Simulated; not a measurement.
**HfB2: stress in a strained cell**

Aim: deform HfB2 (zz strain of +1 %) and compute stress, forces and field gradients with LAPW, PAW and all-electron datasets made for the crystal.

Computed with an electronic-structure code (DFT PBE, scalar-relativistic, unless a step's input says otherwise).

### Step 1. Starting point

It takes space group P6/mmm (No. 191, hexagonal). The conventional cell has a = 3.140 Å, b = 3.140 Å, c = 3.480 Å, α = 90.00°, β = 90.00°, γ = 120.00°. Hf (site symmetry 6/mmm) is surrounded by 12 B at 2.51 Å. B (site symmetry -6m2) is surrounded by 3 B at 1.81 Å and 6 Hf at 2.51 Å.

Coordinates:

```cif
data_structure
_symmetry_space_group_name_H-M 'P 1'
_symmetry_Int_Tables_number 1
_cell_length_a 3.1400
_cell_length_b 3.1400
_cell_length_c 3.4800
_cell_angle_alpha 90.000
_cell_angle_beta 90.000
_cell_angle_gamma 120.000
_cell_volume 29.71
loop_
_atom_site_label
_atom_site_type_symbol
_atom_site_fract_x
_atom_site_fract_y
_atom_site_fract_z
_atom_site_occupancy
Hf1 Hf 0.00000 0.00000 0.00000 1
B1 B 0.33333 0.66667 0.50000 1
B2 B 0.66667 0.33333 0.50000 1
```

Atoms are numbered in the order of the input: Hf1, B2, B3.

### Step 2. After the deformation

Space group P6/mmm before, P6/mmm after.

### Step 3. LAPW, all electrons

The input, input.yaml:

```yaml
crystal:
  lattice:
    - [3.1400001005, 0.0, 0.0]
    - [-1.5700000503, 2.7193198549, 0.0]
    - [0.0, 0.0, 3.5148]
  atoms:
    - { symbol: Hf, position: [0.0, 0.0, 0.0] }
    - { symbol: B, position: [0.3333333333, 0.6666666667, 0.5] }
    - { symbol: B, position: [0.6666666667, 0.3333333333, 0.5] }
kpoints:
  mp_grid: { grid: [13, 13, 11] }
  band_path:
    path:
      - [0.0, 0.0, 0.0]
      - [0.5, 0.0, 0.0]
      - [0.3333333333, 0.3333333333, 0.0]
      - [0.0, 0.0, 0.0]
      - [0.0, 0.0, 0.5]
      - [0.5, 0.0, 0.5]
      - [0.3333333333, 0.3333333333, 0.5]
      - [0.0, 0.0, 0.5]
      - [0.5, 0.0, 0.5]
    npoints: 5
scf:
  occupations: { method: fermi_dirac, width: 0.05 }
hamiltonian:
  xc: pbe
  pseudopotentials: { kind: all_electron, lapw: { basis_error: 0.0005 } }
output:
  forces: true
  stress: true
  eigenvalues: true
```

Launch:

```console
$ dft run input.yaml --threads 1 --pin off --max-ram 6144MiB --backend cpu --events-out ev --progress --plain --runs-dir out
```

What it wrote:

```text
LAPW: plane waves up to 9.087 Å⁻¹, error target 5.0e-4 eV per atom; small_component_spin mean_spin; B in spheres of 0.906 Å, 5 of its electrons in bands, Dirac shells []; Hf in spheres of 1.389 Å, 42 of its electrons in bands, Dirac shells []
Engine: dft
Pseudopotentials: kind: all_electron
Pseudopotential: Hf, LAPW, valence charge 42, Koelling and Harmon's equation, gaussian nucleus
Pseudopotential: B, LAPW, valence charge 5, Koelling and Harmon's equation, gaussian nucleus
Functional definition: PBE
  parameter kappa = 0.804
  parameter beta = 0.06672455060314922
  exchange = pbe_x(kappa = kappa, mu = beta*pi^2/3)
  correlation = pbe_c(beta = beta)
Crystal: 3 atoms, lattice volume = 30.012 Å³
Basis set: ecut = 314.6162457938332 eV, 389 PW (Γ), exchange–correlation at level 2
Bands: 32, of which v1, the nominal top of the filled ones, is band 26 counted from 1 (25 counted from 0)
Symmetry: 24 space group operations
Space group: P6/mmm (ITA 191), of the structure as read, at distance tolerance 3.1e-5 Å
k-points: 126 of 1859
Non-local potential: Hf, projectors of the file, none
Non-local potential: B, projectors of the file, none
Initial density: superposition of atomic densities (chi_scale 0.1, normalization cell, long waves kept (reshape's long-wave potential 0.00 eV rms))
Initial wavefunctions: plane waves of lowest kinetic energy (no species holds an atomic orbital)
Functional: x = pbe(κ = 0.804, μ = 0.2195149727645171), c = pbe(β = 0.06672455060314922)
iter 1 solved again at ethr=6.37e-3 eV; its pass at ethr=1.00e-1 eV (dr2=3.31e0 eV) is discarded
SCF iter   1: F=—  HF=-411606.973997 eV  |F-HF|=—  |Δ(HF+E_count)|=         —  Δρ=7.58e-2  dr2=3.31e0  ethr=6.37e-3  ⟨swp⟩=2.0  Hψ=25047  notcnv=0
preconditioner: auto → Kerker (q_TF=auto, 2.990 Å⁻¹)  [metal: Δε(μ)=0.081 eV  Ē_g=17.558 eV  σ=0.050 eV  W_gap=0.37  n_scr=20 (ndim 8)  ℏωp=37.1 eV  f_vac=0.000  D(μ)=0.42/eV (n_scr^D=0)]
SCF iter   2: F=—  HF=-411605.951564 eV  |F-HF|=—  |Δ(HF+E_count)|=    1.02e0  Δρ=3.95e-2  dr2=9.15e-1  ethr=6.37e-3  ⟨swp⟩=2.4  Hψ=11507  notcnv=0
SCF iter   3: F=—  HF=-411605.791543 eV  |F-HF|=—  |Δ(HF+E_count)|=   1.60e-1  Δρ=2.29e-2  dr2=3.23e-1  ethr=1.76e-3  ⟨swp⟩=2.0  Hψ=11629  notcnv=0
SCF iter   4: F=—  HF=-411605.659405 eV  |F-HF|=—  |Δ(HF+E_count)|=   1.32e-1  Δρ=1.11e-2  dr2=7.31e-2  ethr=6.22e-4  ⟨swp⟩=2.0  Hψ=12195  notcnv=0
iter 5 solved again at ethr=7.18e-6 eV; its pass at ethr=1.41e-4 eV (dr2=3.73e-3 eV) is discarded
SCF iter   5: F=—  HF=-411605.647904 eV  |F-HF|=—  |Δ(HF+E_count)|=         —  Δρ=2.75e-3  dr2=3.72e-3  ethr=7.18e-6  ⟨swp⟩=2.0  Hψ=20191  notcnv=0
the basis was enlarged: its passes take 389.1 KiB over the memory plan, 1 of 1 planned eigensolver slots
SCF iter   6: F=—  HF=-411605.647815 eV  |F-HF|=—  |Δ(HF+E_count)|=   8.85e-5  Δρ=1.05e-3  dr2=4.30e-4  ethr=7.16e-6  ⟨swp⟩=2.0  Hψ=11480  notcnv=0
SCF iter   7: F=—  HF=-411605.647793 eV  |F-HF|=—  |Δ(HF+E_count)|=   2.28e-5  Δρ=1.84e-4  dr2=1.05e-5  ethr=8.27e-7  ⟨swp⟩=2.0  Hψ=11480  notcnv=0
SCF iter   8: F=—  HF=-411605.647791 eV  |F-HF|=—  |Δ(HF+E_count)|=   1.42e-6  Δρ=5.65e-5  dr2=6.92e-7  ethr=2.02e-8  ⟨swp⟩=3.0  Hψ=11658  notcnv=0
SCF iter   9: F=-411605.647791 eV  HF=-411605.647791 eV  |F-HF|=1.40e-9  |Δ(HF+E_count)|=   1.15e-7  Δρ=1.22e-5  dr2=3.89e-8  ethr=1.33e-9  ⟨swp⟩=2.3  Hψ=11526  notcnv=0
SCF 1 converged in 9 iterations: F = -411605.647791 eV  dr2 = 3.89e-8
NSCF: frozen V_eff on 41 k-points
SCF converged after 9 iterations
Free energy (F): -411605.647791 eV
Harris-Foulkes:  -411605.647791 eV  (|F-HF|=1.40e-9)
Internal energy: -411605.646151 eV  (E = F + TS)
E sigma→0 (E₀):  -411605.646971 eV
Entropy (-TS):   -0.001640 eV (-0.547 meV/atom)
Fermi energy:    20.768299 eV
--- Per-component energies (eV) ---
  E_band       = -4399.702213
  E_kinetic    = 457826.612808
  E_xc         = -8640.139520
  E_electrostatic = -860792.119440  (all electrons and nuclei)
  E_smearing   = -0.001640  (= −TS)
  E_closure    = 0.000000  (closes the sum)
  E_atoms      = -411581.895154  (free atoms, spherical and without spin; not in F)
  Σ components = -411605.647791   (vs F -411605.647791, Δ=0.00e0)
  Basis errors (estimates in eV, not in F): energy 2.2e-4 per atom: plane waves 2.0e-4 (1.0e-4 summed), levels above the bands 3.2e-47, relativity 1.7e-8, radial functions 2.4e-5, core shells 7.0e-8; eigenvalues (radial functions only) 1.4e-6; not estimated: angular momenta, meshes, grids; target (lapw.basis_error) 5.0e-4; muffin-tin radii B 0.906 Å, Hf 1.389 Å
--- Forces (eV/Å), atoms counted from 1 ---
  atom   1  Hf     0.00000000    -0.00000000     0.00000000
  atom   2  B      0.00000000    -0.00000000     0.00000000
  atom   3  B     -0.00000000     0.00000000     0.00000000
  max |Σ_I F_I| component: 1.85e-17 eV/Å
--- Stress (GPa, compression-positive) ---
        0.189197      -0.000000      -0.000000
       -0.000000       0.189197      -0.000000
       -0.000000      -0.000000      -2.917789
  P = ⅓ Tr σ = -0.8465 GPa (-8.465 kbar)
--- Band table (eV; the first three rows and the last of 126) ---
  k-point 0: bands = ["-352.7177", "-352.6907", "-352.6907", "-180.5736", "-180.5689", "-180.5689", "-180.5459", "-180.5459", "-152.8702", "-152.8595", "-41.1470", "-10.0090", "-9.5227", "-9.5227", "6.9915", "8.8795", "8.8975", "8.9126", "8.9126", "8.9146", "8.9146", "9.0059", "17.6520", "17.8596", "17.8669", "17.8669", "24.6552", "24.6552", "25.1820", "25.1820", "25.7336", "25.7336"]
  k-point 1: bands = ["-352.7177", "-352.6907", "-352.6907", "-180.5736", "-180.5689", "-180.5689", "-180.5459", "-180.5459", "-152.8702", "-152.8595", "-41.1465", "-10.0294", "-9.5213", "-9.5213", "7.1179", "8.8784", "8.8975", "8.9131", "8.9131", "8.9141", "8.9141", "9.0059", "16.5953", "17.9497", "17.9497", "18.8696", "23.7926", "23.7926", "24.9136", "24.9136", "25.8113", "26.7941"]
  k-point 2: bands = ["-352.7177", "-352.6907", "-352.6907", "-180.5736", "-180.5689", "-180.5689", "-180.5459", "-180.5459", "-152.8702", "-152.8595", "-41.1452", "-10.0836", "-9.5174", "-9.5174", "7.4816", "8.8760", "8.8974", "8.9089", "8.9089", "8.9183", "8.9183", "9.0059", "15.4114", "18.1937", "18.1937", "19.9442", "22.7664", "22.7664", "24.2200", "24.2200", "25.8283", "28.2871"]
  k-point 125: bands = ["-352.7177", "-352.6907", "-352.6907", "-180.5736", "-180.5689", "-180.5689", "-180.5459", "-180.5459", "-152.8654", "-152.8643", "-41.0872", "-10.0650", "-10.0638", "-9.9552", "8.8885", "8.8957", "8.9048", "8.9099", "8.9104", "8.9267", "8.9794", "11.2894", "12.0542", "15.1361", "17.4822", "17.5302", "24.9976", "26.1440", "27.1197", "27.2224", "27.9766", "28.0561"]
```

It took 36 s on 1 thread of Intel Xeon Platinum 8375C at 2.90GHz (Ice Lake), shared host; peak memory 0.59 GiB.

In short: pressure -0.85 GPa; no gap.

### Step 4. PAW with frozen cores

The input, input.yaml:

```yaml
crystal:
  lattice:
    - [3.1400001005, 0.0, 0.0]
    - [-1.5700000503, 2.7193198549, 0.0]
    - [0.0, 0.0, 3.5148]
  atoms:
    - { symbol: Hf, position: [0.0, 0.0, 0.0] }
    - { symbol: B, position: [0.3333333333, 0.6666666667, 0.5] }
    - { symbol: B, position: [0.6666666667, 0.3333333333, 0.5] }
kpoints:
  mp_grid: { grid: [13, 13, 11] }
scf:
  occupations: { method: fermi_dirac, width: 0.05 }
hamiltonian:
  xc: pbe
  pseudopotentials: { kind: paw }
output:
  forces: true
  stress: true
  eigenvalues: true
  efg: { contact_densities: true }
  write_density: true
  write_potential: true
  elf: true
  volumetric_format: npy
```

Launch:

```console
$ dft run input.yaml --threads 1 --pin off --max-ram 6144MiB --backend cpu --events-out ev --progress --plain --runs-dir out
```

What it wrote:

```text
Hf: output.efg is read without spin–orbit coupling, which moves field gradients at and beside such atoms by some per cent and up to a factor of two; PAW files take it under magnetization.noncollinear and magnetization.spin_orbit
[... 1 set-up line as earlier in the session ...]
Pseudopotentials: kind: paw
Pseudopotential: Hf, paw, valence charge 26, recommended cutoff 420 eV (normal)
Pseudopotential: B, paw, valence charge 3, recommended cutoff 420 eV (normal)
[... 5 set-up lines as earlier in the session ...]
Crystal: 3 atoms, lattice volume = 30.012 Å³
Basis set: ecut = 420 eV, 563 PW (Γ), exchange–correlation on 48×48×48 points (8 copies of the dense FFT grid, shifted against one another)
Bands: 20, of which v1, the nominal top of the filled ones, is band 16 counted from 1 (15 counted from 0)
[... 2 set-up lines as earlier in the session ...]
k-points: 126 of 1859
Non-local potential: Hf, projectors of the file, l = 0: 3, l = 1: 2, l = 2: 2, l = 3: 3
Non-local potential: B, projectors of the file, l = 0: 2, l = 1: 2, l = 2: 1
PAW form: soft (Blöchl's): semilocal exchange-correlation on the pseudo side does not see the compensation charge
PAW one-centre angular grid: Hf, 590 points (default); XC on 64 Gauss nodes
PAW one-centre angular grid: B, 110 points (default); XC on 64 Gauss nodes
Initial density: superposition of atomic densities (neutral atoms: chi_scale 0, normalization atom), corrected by the library's trained network
Initial wavefunctions: pseudopotential atomic-orbital guess
[... 1 set-up line as earlier in the session ...]
SCF iter   1: F=—  HF=-16036.214715 eV  |F-HF|=—  |Δ(HF+E_count)|=         —  Δρ=1.80e-3  dr2=1.51e-3  ethr=1.77e-3  ⟨swp⟩=4.1  Hψ=9825  notcnv=0
preconditioner: auto → none  [metal: Δε(μ)=0.105 eV  Ē_g=17.425 eV  σ=0.050 eV  W_gap=0.46  n_scr=8 (ndim 8)  ℏωp=37.1 eV  f_vac=0.000  D(μ)=0.19/eV (n_scr^D=0)  sad-step TF]
SCF iter   2: F=—  HF=-16036.214432 eV  |F-HF|=—  |Δ(HF+E_count)|=   2.83e-4  Δρ=1.04e-3  dr2=6.01e-4  ethr=4.70e-6  ⟨swp⟩=2.0  Hψ=4320  notcnv=0
SCF iter   3: F=—  HF=-16036.214328 eV  |F-HF|=—  |Δ(HF+E_count)|=   1.05e-4  Δρ=5.69e-4  dr2=1.56e-4  ethr=1.88e-6  ⟨swp⟩=2.0  Hψ=4030  notcnv=0
SCF iter   4: F=—  HF=-16036.214243 eV  |F-HF|=—  |Δ(HF+E_count)|=   8.43e-5  Δρ=5.94e-5  dr2=1.01e-6  ethr=4.89e-7  ⟨swp⟩=2.0  Hψ=4525  notcnv=0
SCF iter   5: F=—  HF=-16036.214259 eV  |F-HF|=—  |Δ(HF+E_count)|=   1.62e-5  Δρ=1.66e-5  dr2=5.94e-8  ethr=3.15e-9  ⟨swp⟩=2.0  Hψ=4114  notcnv=0
SCF iter   6: F=-16036.214259 eV  HF=-16036.214259 eV  |F-HF|=2.33e-9  |Δ(HF+E_count)|=  9.50e-10  Δρ=3.61e-6  dr2=3.82e-9  ethr=1.86e-10  ⟨swp⟩=5.5  Hψ=15697  notcnv=0
SCF 1 converged in 6 iterations: F = -16036.214259 eV  dr2 = 3.82e-9
SCF converged after 6 iterations
Free energy (F): -16036.214259 eV
Harris-Foulkes:  -16036.214259 eV  (|F-HF|=2.33e-9)
Internal energy: -16036.212617 eV  (E = F + TS)
E sigma→0 (E₀):  -16036.213438 eV
Entropy (-TS):   -0.001642 eV (-0.547 meV/atom)
Fermi energy:    20.381807 eV
--- Per-component energies (eV) ---
  E_band       = 121.242616
  E_kinetic    = 525.061745
  E_local      = -5306.827514  (includes V_loc(G=0)·N_el)
  E_nonlocal   = -1221.929361
  E_hartree    = 2527.059836
  E_xc         = -366.722848
  E_vxc        = -345.918738  (∫ρ·V_xc dr)
  E_paw        = -7085.248540  (= ΣΔE_a)
  E_vpaw       = 1416.732910  (= ΣTr[D̂ρ^β])
  E_aug_tail   = -0.000007  (compensation charges beyond the density's cutoff)
  E_ewald      = -5107.605928
  E_smearing   = -0.001642  (= −TS)
  E_closure    = -0.000000  (closes the sum)
  Σ components = -16036.214259   (vs F -16036.214259, Δ=0.00e0)
--- Forces (eV/Å), atoms counted from 1 ---
  atom   1  Hf    -0.00000000    -0.00000000     0.00000000
  atom   2  B      0.00000000    -0.00000000     0.00000000
  atom   3  B     -0.00000000     0.00000000     0.00000000
  max |Σ_I F_I| component: 3.70e-17 eV/Å
--- Stress (GPa, compression-positive) ---
        0.135400      -0.000000      -0.000000
       -0.000000       0.135400      -0.000000
       -0.000000      -0.000000      -3.055954
  P = ⅓ Tr σ = -0.9284 GPa (-9.284 kbar)
--- PAW observables at the nuclei: V_zz in 10²¹ V/m², potentials from the cell's mean, atoms counted from 1 ---
  atom   1  Hf V_zz =   +10.859057   η = 0.0000   by run symmetry: allowed
            electrostatic potential = -14184.060507 V   contact ρ = 7528548.013793 e/Å³
  atom   2  B  V_zz =    +0.096784   η = 0.0000   by run symmetry: allowed
            electrostatic potential = -335.949457 V   contact ρ = 485.960487 e/Å³
  atom   3  B  V_zz =    +0.096784   η = 0.0000   by run symmetry: allowed
            electrostatic potential = -335.949457 V   contact ρ = 485.960487 e/Å³
--- Band table (eV; the first three rows and the last of 126) ---
  k-point 0: bands = ["-41.5299", "-10.3971", "-9.9069", "-9.9069", "6.6046", "8.4930", "8.5149", "8.5265", "8.5265", "8.5296", "8.5296", "8.6233", "17.2666", "17.4734", "17.4841", "17.4841", "24.2672", "24.2672", "24.7982", "24.7982"]
  k-point 1: bands = ["-41.5294", "-10.4175", "-9.9054", "-9.9054", "6.7311", "8.4919", "8.5148", "8.5280", "8.5280", "8.5280", "8.5280", "8.6233", "16.2101", "17.5668", "17.5668", "18.4831", "23.4053", "23.4053", "24.5295", "24.5295"]
  k-point 2: bands = ["-41.5281", "-10.4717", "-9.9016", "-9.9016", "7.0948", "8.4895", "8.5148", "8.5238", "8.5238", "8.5322", "8.5322", "8.6234", "15.0265", "17.8105", "17.8105", "19.5571", "22.3800", "22.3800", "23.8354", "23.8354"]
  k-point 125: bands = ["-41.4701", "-10.4520", "-10.4490", "-10.3394", "8.5034", "8.5102", "8.5186", "8.5238", "8.5244", "8.5440", "8.5968", "10.9036", "11.6684", "14.7522", "17.0980", "17.1458", "24.6106", "25.7568", "26.7308", "26.8358"]
```

Wall time 6.2 s (1 thread of Intel Xeon Platinum 8375C at 2.90GHz (Ice Lake), shared host); peak memory 0.48 GiB.

Read from it: pressure -0.93 GPa; no gap; Vzz Hf1 10.86 (η = 0.00), B2 0.10 (η = 0.00) (10²¹ V/m²).

Density in a lattice plane of the grid's cell (edges 3.14 and 3.14 Å, at 0.500 of the third edge), which holds B.

Values in e/Å³, 12 rows by 12 columns:
```
0.18 0.21 0.29 0.43 0.61 0.75 0.76 0.61 0.43 0.29 0.21 0.18
0.23 0.29 0.41 0.58 0.71 0.75 0.73 0.58 0.41 0.29 0.23 0.21
0.33 0.43 0.58 0.68 0.54 0.54 0.68 0.58 0.43 0.33 0.29 0.29
0.49 0.61 0.71 0.54 0.32 0.54 0.73 0.62 0.50 0.43 0.41 0.43
0.65 0.75 0.75 0.54 0.54 0.74 0.76 0.67 0.62 0.58 0.58 0.61
0.74 0.76 0.73 0.68 0.73 0.76 0.74 0.76 0.73 0.68 0.73 0.76
0.65 0.61 0.58 0.58 0.62 0.67 0.76 0.74 0.54 0.54 0.75 0.75
0.49 0.43 0.41 0.43 0.50 0.62 0.73 0.54 0.32 0.54 0.71 0.61
0.33 0.29 0.29 0.33 0.43 0.58 0.68 0.54 0.54 0.68 0.58 0.43
0.23 0.21 0.23 0.29 0.41 0.58 0.73 0.75 0.71 0.58 0.41 0.29
0.18 0.18 0.21 0.29 0.43 0.61 0.76 0.75 0.61 0.43 0.29 0.21
0.16 0.18 0.23 0.33 0.49 0.65 0.74 0.65 0.49 0.33 0.23 0.18
```
Columns run along the first of these edges and rows up along the second, over one cell in 12 and 12 even steps from the bottom left corner. Atoms in the plane (fractional): B at (0.33, 0.67), B at (0.67, 0.33).

ELF in the same plane.

Ten even steps from '0' (0.01) to '9' (0.86):
```
222345678999998876543222
233456677888887765543222
334556666556666665543333
455665543223456665544334
666764210001246766655455
777753100001467777665566
888742000013678887666677
998742000136899987666788
998742112468999876556789
998753235789998753235789
998765567899986421124789
988766678999863100024789
877666678887631000024788
766556677776410000135777
655455666764210001246766
443344556665432234556655
333334556666665566665543
222234556778888877665433
222234567889999987654322
122234678999999987643222
```
Columns run along the first of these edges and rows up along the second, over one cell in 24 and 20 even steps from the bottom left corner. Atoms in the plane (fractional): B at (0.33, 0.67), B at (0.67, 0.33).

Both are smooth fields of the valence electrons: close to the nuclei they are not physical.

The highest ELF values outside the cores: 0.86 on the B–B line, 0.9 Å from B.

[end of part 1 of 2]
